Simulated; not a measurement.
# B: from a guess to a relaxed structure, part 2 of 3

The task: take a trial cell of B to zero force and stress.

DFT PBE, scalar-relativistic, plane waves, PAW.

**4. Another rough relaxation**

The end of the coarse run is made exact in the group found at a tolerance of 0.06 Å and reduced to its primitive cell.

File input.yaml:

```yaml
crystal:
  lattice:
    - [5.3691745493, 0.0, 0.0]
    - [0.0, 3.5575539807, 0.0]
    - [0.0, 0.0, 4.1703727383]
  atoms:
    - { symbol: B, position: [0.9072641664, 0.0096427247, 0.6878375941] }
    - { symbol: B, position: [0.5927358336, 0.5096427247, 0.1878375941] }
    - { symbol: B, position: [0.4072641664, 0.0096427247, 0.8121624059] }
    - { symbol: B, position: [0.0927358336, 0.5096427247, 0.3121624059] }
    - { symbol: B, position: [0.8709111651, 0.75, 0.0621866344] }
    - { symbol: B, position: [0.9072641664, 0.4903572753, 0.6878375941] }
    - { symbol: B, position: [0.5927358336, 0.9903572753, 0.1878375941] }
    - { symbol: B, position: [0.6290888349, 0.25, 0.5621866344] }
    - { symbol: B, position: [0.3709111651, 0.75, 0.4378133656] }
    - { symbol: B, position: [0.4072641664, 0.4903572753, 0.8121624059] }
    - { symbol: B, position: [0.0927358336, 0.9903572753, 0.3121624059] }
    - { symbol: B, position: [0.1290888349, 0.25, 0.9378133656] }
basis:
  ecutwfc: 420
kpoints:
  mp_grid: { grid: [4, 6, 4] }
hamiltonian:
  xc: pbe
scf:
  occupations: { method: gaussian, width: 0.1 }
  lower_state_search: "off"
output:
  forces: true
  stress: true
  eigenvalues: true
relax:
  adjacent_minimum: "off"
  f_tol: 0.04
  max_steps: 70
  cell: { stress_tol: 0.4 }
```

On the command line:

```bash
$ dft run input.yaml --threads 1 --pin off --max-ram 2560MiB --backend cpu --events-out ev --progress --plain --runs-dir out
```

Log:

```text
Warning: RAYON_NUM_THREADS=1 ignored (pool sized by the plan → 1); use --threads N
Engine: dft, x86_64-unknown-linux-gnu
Pseudopotentials: kind: paw
Pseudopotential: B, paw, valence charge 3, recommended cutoff 420 eV (normal), B.paw
Functional definition: PBE
  parameter kappa = 0.804
  parameter beta = 0.06672455060314922
  exchange = pbe_x(kappa = kappa, mu = beta*pi^2/3)
  correlation = pbe_c(beta = beta)
Crystal: 12 atoms, lattice volume = 79.659 Å³
Basis set: ecut = 420 eV, 1543 PW (Γ), exchange–correlation on 72×48×60 points (8 copies of the dense FFT grid, shifted against one another)
Bands: 30, of which v1, the nominal top of the filled ones, is band 18 counted from 1 (17 counted from 0)
Symmetry: 8 space group operations
Space group: Pnma (ITA 62), of the structure as read, at distance tolerance 4.3e-5 Å
k-points: 36 of 96
Non-local potential: B, projectors of the file, l = 0: 2, l = 1: 2, l = 2: 1
PAW form: soft (Blöchl's): semilocal exchange-correlation on the pseudo side does not see the compensation charge
PAW one-centre angular grid: B, 110 points (default); XC on 64 Gauss nodes
Initial density: superposition of atomic densities (neutral atoms: chi_scale 0, normalization atom), corrected by the library's trained network
Initial wavefunctions: pseudopotential atomic-orbital guess
Functional: x = pbe(κ = 0.804, μ = 0.2195149727645171), c = pbe(β = 0.06672455060314922)
SCF iter   1: F=—  HF=-1866.163380 eV  |F-HF|=—  |Δ(HF+E_count)|=         —  Δρ=8.17e-3  dr2=6.30e-2  ethr=1.77e-3  ⟨swp⟩=5.5  Hψ=5068  notcnv=0  defer=36
preconditioner: auto → Resta (q_TF=auto, 2.390 Å⁻¹)  ε∞=5.4  [insulator: Δε(μ)=0.124 eV  Ē_g=11.905 eV  σ=0.100 eV  W_gap=0.61  n_scr=20 (ndim 8)  ℏωp=25.0 eV  f_vac=0.000  D(μ)=1.01/eV (n_scr^D=4)  ε∞_Penn≈5.4]
SCF iter   2: F=—  HF=-1866.149669 eV  |F-HF|=—  |Δ(HF+E_count)|=   1.37e-2  Δρ=4.10e-3  dr2=1.36e-2  ethr=1.75e-4  ⟨swp⟩=1.0  Hψ=1368  notcnv=0  defer=68
SCF iter   3: F=—  HF=-1866.146291 eV  |F-HF|=—  |Δ(HF+E_count)|=   3.38e-3  Δρ=7.16e-4  dr2=3.96e-4  ethr=3.78e-5  ⟨swp⟩=2.2  Hψ=1482  notcnv=0  defer=68
SCF iter   4: F=—  HF=-1866.146272 eV  |F-HF|=—  |Δ(HF+E_count)|=   1.99e-5  Δρ=1.29e-4  dr2=1.03e-5  ethr=1.10e-6  ⟨swp⟩=2.0  Hψ=1513  notcnv=0  defer=68
SCF iter   5: F=—  HF=-1866.146260 eV  |F-HF|=—  |Δ(HF+E_count)|=   1.20e-5  Δρ=1.71e-5  dr2=1.52e-7  ethr=2.86e-8  ⟨swp⟩=2.3  Hψ=1527  notcnv=0  defer=68
SCF iter   6: F=-1866.146260 eV  HF=-1866.146260 eV  |F-HF|=7.83e-10  |Δ(HF+E_count)|=   1.60e-7  Δρ=1.47e-6  dr2=9.55e-10  ethr=2.78e-10  ⟨swp⟩=8.9  Hψ=4855  notcnv=0
SCF 1 converged in 6 iterations: F = -1866.146260 eV  dr2 = 9.55e-10
relax step   1: F+E_penalty+E_count = -1866.14625973 eV  Δ(F+E_penalty+E_count) = +0.000e0 eV  max|allowed force component| = 6.727e-2 eV/Å  Δτ_max = 0.0000 Å  P = +0.015 GPa  Ω = 79.659 Å³  (6 SCF iters, dr2 threshold 1.00e-7 eV, accepted)
Crystal: 12 atoms, lattice volume = 79.698 Å³
Initial density: handed on by an earlier stage of this run
Initial wavefunctions: those handed on with the density
iter 1 solved again at ethr=4.19e-7 eV; its pass at ethr=3.10e-3 eV (dr2=1.51e-4 eV) is discarded
SCF iter   1: F=—  HF=-1866.147623 eV  |F-HF|=—  |Δ(HF+E_count)|=         —  Δρ=4.98e-4  dr2=1.54e-4  ethr=4.19e-7  ⟨swp⟩=2.3  Hψ=4412  notcnv=0
preconditioner: auto → Resta (q_TF=auto, 2.390 Å⁻¹)  ε∞=5.4  [insulator: Δε(μ)=0.166 eV  Ē_g=11.902 eV  σ=0.100 eV  W_gap=0.75  n_scr=20 (ndim 8)  ℏωp=25.0 eV  f_vac=0.000  D(μ)=0.99/eV (n_scr^D=2)  ε∞_Penn≈5.4]
SCF iter   2: F=—  HF=-1866.147571 eV  |F-HF|=—  |Δ(HF+E_count)|=   5.20e-5  Δρ=2.55e-4  dr2=3.72e-5  ethr=4.19e-7  ⟨swp⟩=1.1  Hψ=1111  notcnv=0
SCF iter   3: F=-1866.147560 eV  HF=-1866.147560 eV  |F-HF|=3.32e-8  |Δ(HF+E_count)|=   1.05e-5  Δρ=2.43e-5  dr2=3.58e-7  ethr=3.33e-9  ⟨swp⟩=4.9  Hψ=5302  notcnv=0
SCF 2 converged in 3 iterations: F = -1866.147560 eV  dr2 = 3.58e-7
relax step   2: F+E_penalty+E_count = -1866.14756012 eV  Δ(F+E_penalty+E_count) = -1.300e-3 eV  max|allowed force component| = 4.131e-2 eV/Å  Δτ_max = 0.0024 Å  P = -0.035 GPa  Ω = 79.698 Å³  energy of the carried Pulay correction = -9.381e-5 eV  (3 SCF iters, dr2 threshold 1.20e-6 eV, accepted)
Crystal: 12 atoms, lattice volume = 79.694 Å³
iter 1 solved again at ethr=7.53e-7 eV; its pass at ethr=3.10e-3 eV (dr2=2.71e-4 eV) is discarded
SCF iter   1: F=—  HF=-1866.148245 eV  |F-HF|=—  |Δ(HF+E_count)|=         —  Δρ=6.41e-4  dr2=2.73e-4  ethr=7.53e-7  ⟨swp⟩=2.4  Hψ=4166  notcnv=0
preconditioner: auto → Resta (q_TF=auto, 2.390 Å⁻¹)  ε∞=5.4  [insulator: Δε(μ)=0.145 eV  Ē_g=11.903 eV  σ=0.100 eV  W_gap=0.68  n_scr=20 (ndim 8)  ℏωp=25.0 eV  f_vac=0.000  D(μ)=1.10/eV (n_scr^D=4)  ε∞_Penn≈5.4]
SCF iter   2: F=—  HF=-1866.148161 eV  |F-HF|=—  |Δ(HF+E_count)|=   8.43e-5  Δρ=3.31e-4  dr2=7.16e-5  ethr=7.53e-7  ⟨swp⟩=1.0  Hψ=1080  notcnv=0
SCF iter   3: F=-1866.148136 eV  HF=-1866.148136 eV  |F-HF|=1.33e-8  |Δ(HF+E_count)|=   2.49e-5  Δρ=1.74e-5  dr2=1.74e-7  ethr=1.36e-9  ⟨swp⟩=5.3  Hψ=5948  notcnv=0
SCF 3 converged in 3 iterations: F = -1866.148136 eV  dr2 = 1.74e-7
relax step   3: F+E_penalty+E_count = -1866.14813620 eV  Δ(F+E_penalty+E_count) = -5.761e-4 eV  max|allowed force component| = 1.221e-2 eV/Å  Δτ_max = 0.0026 Å  P = +0.001 GPa  Ω = 79.694 Å³  energy of the carried Pulay correction = -8.425e-5 eV  (3 SCF iters, dr2 threshold 4.88e-7 eV, accepted)
Initial wavefunctions: pseudopotential atomic-orbital guess (no wavefunctions were taken with the density)
iter 1 solved again at ethr=2.50e-8 eV; its pass at ethr=3.10e-3 eV (dr2=9.00e-6 eV) is discarded
SCF iter   1: F=—  HF=-1866.148294 eV  |F-HF|=—  |Δ(HF+E_count)|=         —  Δρ=2.29e-5  dr2=1.89e-7  ethr=2.50e-8  ⟨swp⟩=3.1  Hψ=8066  notcnv=0
preconditioner: auto → Resta (q_TF=auto, 2.390 Å⁻¹)  ε∞=5.4  [insulator: Δε(μ)=0.148 eV  Ē_g=11.903 eV  σ=0.100 eV  W_gap=0.69  n_scr=20 (ndim 8)  ℏωp=25.0 eV  f_vac=0.000  D(μ)=1.09/eV (n_scr^D=4)  ε∞_Penn≈5.4]
SCF iter   2: F=—  HF=-1866.148278 eV  |F-HF|=—  |Δ(HF+E_count)|=   1.64e-5  Δρ=1.33e-5  dr2=7.07e-8  ethr=5.25e-10  ⟨swp⟩=1.2  Hψ=1133  notcnv=0
SCF iter   3: F=-1866.148278 eV  HF=-1866.148278 eV  |F-HF|=4.29e-10  |Δ(HF+E_count)|=   4.46e-8  Δρ=1.18e-6  dr2=6.67e-10  ethr=2.13e-11  ⟨swp⟩=3.3  Hψ=4201  notcnv=0
SCF 4 converged in 3 iterations: F = -1866.148278 eV  dr2 = 6.67e-10
relax step   4: F+E_penalty+E_count = -1866.14827806 eV  Δ(F+E_penalty+E_count) = -1.419e-4 eV  max|allowed force component| = 1.211e-2 eV/Å  Δτ_max = 0.0000 Å  P = +0.002 GPa  Ω = 79.694 Å³  stress off target by 8.05e-2 GPa  SCF on the basis re-selected at this cell (its energy is not comparable with the rows above)  (3 SCF iters)
basis re-selected at this cell: Δ(F+E_penalty+E_count) = -1.419e-4 eV, ΔP = +0.001 GPa vs the last step (what re-selecting the basis moved, of the pressure what is left beyond the Pulay correction that the steps carried, after the strain that the cell walked since its last selection, with what the two solves' SCF thresholds leave and, on support functions, any second-order correction that the steps lacked; it is no measure of the basis error at this ecutwfc). This SCF's stress stands 8.05e-2 GPa from its target on what of the cell is left free (relax.cell.stress_tol is 4.00e-1 GPa) and its largest allowed force component is 1.21e-2 eV/Å (relax.f_tol is 4.00e-2 eV/Å): within both
SCF converged after 3 iterations
Free energy (F): -1866.148278 eV
Harris-Foulkes:  -1866.148278 eV  (|F-HF|=4.29e-10)
Internal energy: -1866.142824 eV  (E = F + TS)
E sigma→0 (E₀):  -1866.145551 eV
Entropy (-TS):   -0.005454 eV (-0.455 meV/atom)
Fermi energy:    10.573968 eV
--- Per-component energies (eV) ---
  E_band       = 144.682988
  E_kinetic    = 593.082768
  E_local      = -166.281649  (includes V_loc(G=0)·N_el)
  E_nonlocal   = 136.262221
  E_hartree    = 37.037040
  E_xc         = -387.689056
  E_vxc        = -460.737895  (∫ρ·V_xc dr)
  E_paw        = -942.881062  (= ΣΔE_a)
  E_vpaw       = -31.716637  (= ΣTr[D̂ρ^β])
  E_aug_tail   = -0.000034  (compensation charges beyond the density's cutoff)
  E_ewald      = -1135.673052
  E_smearing   = -0.005454  (= −TS)
  E_closure    = -0.000000  (closes the sum)
  Σ components = -1866.148278   (vs F -1866.148278, Δ=0.00e0)
--- Forces (eV/Å), atoms counted from 1 ---
  atom   1  B     -0.00885882    -0.01164716     0.00310887
  atom   2  B      0.00885882    -0.01164716     0.00310887
  atom   3  B     -0.00885882    -0.01164716    -0.00310887
  atom   4  B      0.00885882    -0.01164716    -0.00310887
  atom   5  B     -0.00481418     0.00000000     0.01210858
  atom   6  B     -0.00885882     0.01164716     0.00310887
  atom   7  B      0.00885882     0.01164716     0.00310887
  atom   8  B      0.00481418     0.00000000     0.01210858
  atom   9  B     -0.00481418    -0.00000000    -0.01210858
  atom  10  B     -0.00885882     0.01164716    -0.00310887
  atom  11  B      0.00885882     0.01164716    -0.00310887
  atom  12  B      0.00481418    -0.00000000    -0.01210858
  max |Σ_I F_I| component: 4.34e-18 eV/Å
--- Stress (GPa, compression-positive) ---
       -0.058301       0.000000       0.000000
        0.000000       0.080473      -0.000000
        0.000000      -0.000000      -0.017625
  P = ⅓ Tr σ = 0.0015 GPa (0.015 kbar)
--- Band table (eV; the first three rows and the last of 36) ---
  k-point 0: bands = ["-5.5672", "-2.0878", "-0.9072", "0.6638", "1.0802", "2.5914", "3.8736", "4.0834", "4.5500", "5.0337", "5.0611", "6.6357", "6.6758", "6.7517", "7.1308", "7.8930", "8.4393", "10.3483", "12.5316", "13.2996", "13.4416", "14.3055", "14.9785", "16.5451", "16.5795", "16.6076", "17.3442", "17.8584", "18.0246", "18.1265"]
  k-point 1: bands = ["-5.1468", "-1.8733", "-1.6503", "-0.5190", "1.5751", "2.1947", "3.3002", "4.5097", "4.6038", "4.8583", "5.9715", "6.5880", "6.7197", "7.1148", "8.2768", "8.5074", "8.6588", "9.6535", "12.1251", "12.9397", "13.1497", "15.1335", "15.2190", "15.8828", "16.5380", "17.0297", "17.1417", "17.6598", "18.2365", "18.3644"]
  k-point 2: bands = ["-3.8933", "-3.8933", "-0.5408", "-0.5408", "0.8392", "0.8392", "3.8021", "3.8021", "5.7092", "5.7092", "5.7472", "5.7472", "7.8183", "7.8183", "8.8556", "8.8556", "9.1205", "9.1205", "11.9348", "11.9348", "13.7781", "13.7781", "16.1047", "16.1047", "17.1296", "17.1296", "17.7646", "17.7646", "18.5006", "18.5006"]
  k-point 35: bands = ["-1.1256", "-1.1256", "-1.1256", "-1.1256", "-0.1297", "-0.1297", "-0.1297", "-0.1297", "6.3170", "6.3170", "6.3170", "6.3170", "8.0975", "8.0975", "8.0975", "8.0975", "10.8455", "10.8455", "10.8455", "10.8455", "15.2314", "15.2314", "15.2314", "15.2314", "18.2825", "18.2825", "18.2825", "18.2825", "18.6686", "18.6686"]
--- Relaxed structure (3 steps of the walk, 3 accepted, 1 SCFs on fresh bases) ---
  F+E_penalty+E_count = -1866.14827806 eV   max|allowed force component| = 1.211e-2 eV/Å   (the final SCF, on the basis selected at the relaxed cell)
  cell:  # Å, volume = 79.6936 Å³
    - [5.3778024417059145, -1.0814735216738623e-33, -4.956753641005201e-34]
    - [-6.568577156503982e-34, 3.5488215111621555, 7.961911704853313e-34]
    - [-3.850035059413813e-34, 9.333418325851668e-34, 4.175751493114886]
  atoms:
    - { symbol: B, position: [0.9072726866464789, 0.009448692973035007, 0.688022821561875] }
    - { symbol: B, position: [0.592727313353521, 0.5094486929730351, 0.18802282156187497] }
    - { symbol: B, position: [0.407272686646479, 0.009448692973035007, 0.8119771784381251] }
    - { symbol: B, position: [0.09272731335352109, 0.5094486929730351, 0.31197717843812506] }
    - { symbol: B, position: [0.8701901022229478, 0.7500000000000001, 0.062944224026533] }
    - { symbol: B, position: [0.9072726866464789, 0.4905513070269651, 0.688022821561875] }
    - { symbol: B, position: [0.592727313353521, 0.990551307026965, 0.18802282156187497] }
    - { symbol: B, position: [0.629809897777052, 0.25, 0.5629442240265331] }
    - { symbol: B, position: [0.3701901022229478, 0.7500000000000001, 0.43705577597346706] }
    - { symbol: B, position: [0.407272686646479, 0.4905513070269651, 0.8119771784381251] }
    - { symbol: B, position: [0.09272731335352109, 0.990551307026965, 0.31197717843812506] }
    - { symbol: B, position: [0.12980989777705215, 0.25, 0.937055775973467] }
```

Run time: 13 s. Hardware: 1 thread of Intel Xeon Platinum 8488C (Sapphire Rapids), shared host; peak memory 0.4 GiB.

Relaxation path:

```
step  energy from step 1 (eV/cell)  largest force component (eV/Å)  pressure (GPa)  volume (Å³)
   1                        0.0000                          0.0673            0.01        79.66
   2                       -0.0013                          0.0413           -0.04        79.70
   3                       -0.0019                          0.0122            0.00        79.69
   4                       -0.0020                          0.0121            0.00        79.69
```

Step 1 is the start. Step 4 repeats the geometry before it on a plane-wave basis chosen anew for that cell, so its energy need not be comparable with the rows above.

|  | before | after | change |
| --- | --- | --- | --- |
| a (Å) | 5.369 | 5.378 | +0.2 % |
| b (Å) | 3.558 | 3.549 | -0.2 % |
| c (Å) | 4.170 | 4.176 | +0.1 % |
| volume (Å³/atom) | 6.64 | 6.64 | 0.0 % |
| shortest distance (Å) | 1.710 | 1.707 | -0.2 % |
| space group (0.01 Å) | Pnma | Pnma | same |

Forces and stress were held to the start's 8 operations: a distortion of lower symmetry was not tested.

(Part 2 of 3 ends here.)
